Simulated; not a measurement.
# MgB2: stress in a strained cell, part 2 of 2

Aim: deform MgB2 (equal xx and yy strain of +2 %) and compute stress, forces and field gradients with LAPW, PAW and all-electron datasets made for the crystal.

DFT LDA; a database cell (COD). «Crystal datasets» are all-electron PAW datasets made for this crystal. Earlier steps stand in the parts before.

**5. Datasets made for this crystal**

input.yaml reads:

```yaml
crystal:
  lattice:
    - [3.1467007196, 0.0, 0.0]
    - [-1.5733503599, 2.7251227613, 0.0]
    - [0.0, 0.0, 3.523]
  atoms:
    - { symbol: Mg, position: [0.0, 0.0, 0.0] }
    - { symbol: B, position: [0.3333333333, 0.6666666667, 0.5] }
    - { symbol: B, position: [0.6666666667, 0.3333333333, 0.5] }
kpoints:
  mp_grid: { grid: [12, 12, 9] }
scf:
  occupations: { method: fermi_dirac, width: 0.05 }
hamiltonian:
  xc: lda
  pseudopotentials: { kind: all_electron, datasets: crystal }
output:
  forces: true
  stress: true
  eigenvalues: true
  efg: { contact_densities: true }
```

Command:

```console
dft run input.yaml --threads 1 --pin off --max-ram 6144MiB --backend cpu --events-out ev --progress --plain --runs-dir out
```

Standard output:

```text
hamiltonian.pseudopotentials.datasets: crystal makes datasets for this crystal and solves the spheres of its atoms anew in each pass: cutoff 300.0 eV, the density's 1200.0 eV; for an error of 0.50 meV an atom under PBE, 1.5 meV for the cell; an energy difference from a run of another recipe may be off by several times the error for the cell, under r2SCAN by more, where some 0.1 meV an atom stays at smaller errors; B in spheres of 0.905 Å, 3 of its electrons in bands; Mg in spheres of 1.376 Å, 2 of its electrons in bands, 8 on its site; only band paths and densities of states list, in semicore columns, the levels of the semicore shells that are solved separately: 2s of Mg, 2p of Mg
Engine: dft
Pseudopotentials: kind: all_electron
Pseudopotential: Mg, paw, valence charge 10, recommended cutoff 300 eV (normal), Koelling and Harmon's equation, gaussian nucleus
Pseudopotential: B, paw, valence charge 3, recommended cutoff 300 eV (normal), Koelling and Harmon's equation, gaussian nucleus
Functional definition: SPW92
  exchange = slater_x
  correlation = pw_c
Crystal: 3 atoms, lattice volume = 30.210 Å³
Basis set: ecut = 300 eV, 363 PW (Γ)
Bands: 8, of which v1, the nominal top of the filled ones, is band 4 counted from 1 (3 counted from 0)
Symmetry: 24 space group operations
Space group: P6/mmm (ITA 191), of the structure as read, at distance tolerance 3.1e-5 Å
k-points: 95 of 1296
Non-local potential: Mg, projectors of the file, l = 0: 1, l = 1: 1
Non-local potential: B, projectors of the file, l = 0: 1, l = 1: 1
PAW form: soft (Blöchl's): semilocal exchange-correlation on the pseudo side does not see the compensation charge
PAW one-centre angular grid: Mg, 110 points (default); XC on its mesh's 2015 points in the sphere
PAW one-centre angular grid: B, 110 points (default); XC on its mesh's 1943 points in the sphere
Initial density: superposition of atomic densities (neutral atoms: chi_scale 0, normalization atom)
Initial wavefunctions: pseudopotential atomic-orbital guess
Functional: x = slater, c = lda
iter 1 solved again at ethr=4.59e-2 eV; its pass at ethr=1.00e-1 eV (dr2=3.67e0 eV) is discarded
SCF iter   1: F=—  HF=-6770.880404 eV  |F-HF|=—  |Δ(HF+E_count)|=         —  Δρ=8.52e-2  dr2=3.75e0  ethr=4.59e-2  ⟨swp⟩=2.0  Hψ=4309  notcnv=0
preconditioner: auto → none  [insulator: Δε(μ)=0.232 eV  Ē_g=11.330 eV  σ=0.050 eV  W_gap=0.54  n_scr=2 (ndim 8)  ℏωp=19.1 eV  f_vac=0.000  D(μ)=0.47/eV (n_scr^D=0)  ε∞_Penn≈3.8]
iter 2 solved again at ethr=4.90e-4 eV; its pass at ethr=4.59e-2 eV (dr2=3.92e-2 eV) is discarded
SCF iter   2: F=—  HF=-6769.673710 eV  |F-HF|=—  |Δ(HF+E_count)|=    1.21e0  Δρ=1.74e-2  dr2=3.85e-2  ethr=4.90e-4  ⟨swp⟩=3.4  Hψ=3771  notcnv=0  defer=29
SCF iter   3: F=—  HF=-6769.726936 eV  |F-HF|=—  |Δ(HF+E_count)|=   5.32e-2  Δρ=7.60e-3  dr2=6.96e-3  ethr=4.82e-4  ⟨swp⟩=2.2  Hψ=1537  notcnv=0  defer=13
SCF iter   4: F=—  HF=-6769.741298 eV  |F-HF|=—  |Δ(HF+E_count)|=   1.44e-2  Δρ=6.77e-4  dr2=3.27e-5  ethr=8.70e-5  ⟨swp⟩=2.7  Hψ=1954  notcnv=0  defer=14
SCF iter   5: F=—  HF=-6769.743323 eV  |F-HF|=—  |Δ(HF+E_count)|=   2.03e-3  Δρ=2.95e-4  dr2=4.34e-6  ethr=4.08e-7  ⟨swp⟩=3.1  Hψ=2104  notcnv=0  defer=5
SCF iter   6: F=—  HF=-6769.743333 eV  |F-HF|=—  |Δ(HF+E_count)|=   1.00e-5  Δρ=6.62e-5  dr2=1.56e-7  ethr=5.42e-8  ⟨swp⟩=2.0  Hψ=1163  notcnv=0  defer=2
SCF iter   7: F=-6769.743334 eV  HF=-6769.743334 eV  |F-HF|=1.06e-9  |Δ(HF+E_count)|=   4.80e-7  Δρ=2.97e-6  dr2=8.45e-10  ethr=1.95e-9  ⟨swp⟩=3.0  Hψ=1310  notcnv=0  defer=1
SCF 1 converged in 7 iterations: F = -6769.743327 eV  dr2 = 8.45e-10
  Residual-converged pass: ⟨swp⟩=3.0  Hψ=1353  notcnv=0  max |occ|·‖R‖ = 6.3e-6 eV (tolerance 6.5e-6 eV)  dr2=8.03e-10  dr2_onsite=3.11e-9  max |Δocc| = 2.1e-10
SCF converged after 7 iterations
Free energy (F): -6769.743327 eV
Harris-Foulkes:  -6769.743327 eV  (|F-HF|=1.06e-9)
Internal energy: -6769.739081 eV  (E = F + TS)
E sigma→0 (E₀):  -6769.741204 eV
Entropy (-TS):   -0.004246 eV (-1.415 meV/atom)
Past the cutoff: the bands carry plane waves up to 1.75 times it, of which those up to 1.5 times it add -0.000408 eV an atom, each by itself; the spheres take 0.000219 eV an atom off the energy for waves past 1.75 times it
By the cutoff:   a pressure is off by up to 0.009 GPa (1.2 times the spheres' own share and the shells' term, over an atom's volume, and 0.004 GPa: a bound that held against runs at twice the plane waves)
Past the cutoffs: a stress includes 0.0036 GPa for waves and charges beyond them, in addition to the slope of what the spheres take
In the spheres:  the bands' charges fall short by 1.8e-6 e at most (sound up to 1e-3), those of shells solved beside the bands by 2.8e-8 e (sound up to 5e-4)
Fermi energy:    8.463560 eV
--- Per-component energies (eV) ---
  The terms above E_closure are by the made datasets' own strengths, without shells solved beside the bands.
--- Forces (eV/Å), atoms counted from 1 ---
  atom   1  Mg     0.00000000    -0.00000000     0.00000000
  atom   2  B      0.00000000     0.00000000     0.00000000
  atom   3  B     -0.00000000    -0.00000000    -0.00000000
  max |Σ_I F_I| component: 7.40e-17 eV/Å
--- Stress (GPa, compression-positive) ---
      -16.459687      -0.000000       0.000000
       -0.000000     -16.459687       0.000000
        0.000000       0.000000      -7.124752
  P = ⅓ Tr σ = -13.3480 GPa (-133.480 kbar)
  It holds what live shells' own plane waves past their cutoff add
--- PAW observables at the nuclei: V_zz in 10²¹ V/m², potentials from the cell's mean, atoms counted from 1 ---
  atom   1  Mg V_zz =    -0.233043   η = 0.0000   by run symmetry: allowed
            electrostatic potential = -1099.944045 V   contact ρ = 7718.599075 e/Å³
  atom   2  B  V_zz =    +1.694725   η = 0.0000   by run symmetry: allowed
            electrostatic potential = -323.233451 V   contact ρ = 475.828898 e/Å³
  atom   3  B  V_zz =    +1.694725   η = 0.0000   by run symmetry: allowed
            electrostatic potential = -323.233451 V   contact ρ = 475.828898 e/Å³
--- Band table (eV; the first three rows and the last of 95) ---
  k-point 0: bands = ["-3.5193", "5.8809", "8.7497", "8.7497", "10.4021", "14.4135"]
  k-point 1: bands = ["-3.4116", "5.0782", "8.7917", "8.7917", "11.4482", "14.4551"]
  k-point 2: bands = ["-3.1040", "3.6410", "8.9018", "8.9018", "13.6062", "14.5659"]
  k-point 94: bands = ["2.3047", "2.3047", "3.5063", "6.6630", "6.6630", "11.8429"]
```

Run time: 4.9 s. Hardware: 1 thread of Intel Xeon 6975P-C (Granite Rapids), shared host; peak memory 0.46 GiB.

Result: pressure -13.35 GPa; no gap; Vzz Mg1 -0.23 (η = 0.00), B2 1.69 (η = 0.00) (10²¹ V/m²).

**6. Side by side**

Stress (GPa, compression positive):

| method | xx | yy | zz | yz | xz | xy |
| --- | --- | --- | --- | --- | --- | --- |
| LAPW | -16.46 | -16.46 | -7.12 | 0.00 | 0.00 | 0.00 |
| PAW | -16.44 | -16.44 | -7.16 | 0.00 | 0.00 | 0.00 |
| crystal datasets | -16.46 | -16.46 | -7.12 | 0.00 | 0.00 | 0.00 |

| method | pressure (GPa) | Vzz Mg1 (10²¹ V/m²) | Vzz B2 (10²¹ V/m²) | SCF cycles, all passes |
| --- | --- | --- | --- | --- |
| LAPW | -13.35 | – | – | 6 |
| PAW | -13.34 | -0.23 | 1.68 | 6 |
| crystal datasets | -13.35 | -0.23 | 1.69 | 7 |

**7. Outcome**

The summary covers parts 1 to 2.

```
                                 quantity                                                 value
                                 pressure  LAPW -13.35, PAW -13.34, crystal datasets -13.35 GPa
largest shear or deviatoric stress (LAPW)                                              6.22 GPa
```

What this shows: The largest part of the stress beyond the pressure is 6.22 GPa in size, in the zz component; the atoms are carried along and not relaxed. No run of the undeformed cell stands beside it, so the pressure holds what the given cell had before the change. PAW: stress within 0.04 GPa of LAPW. Crystal datasets: stress within 0.01 GPa of LAPW.
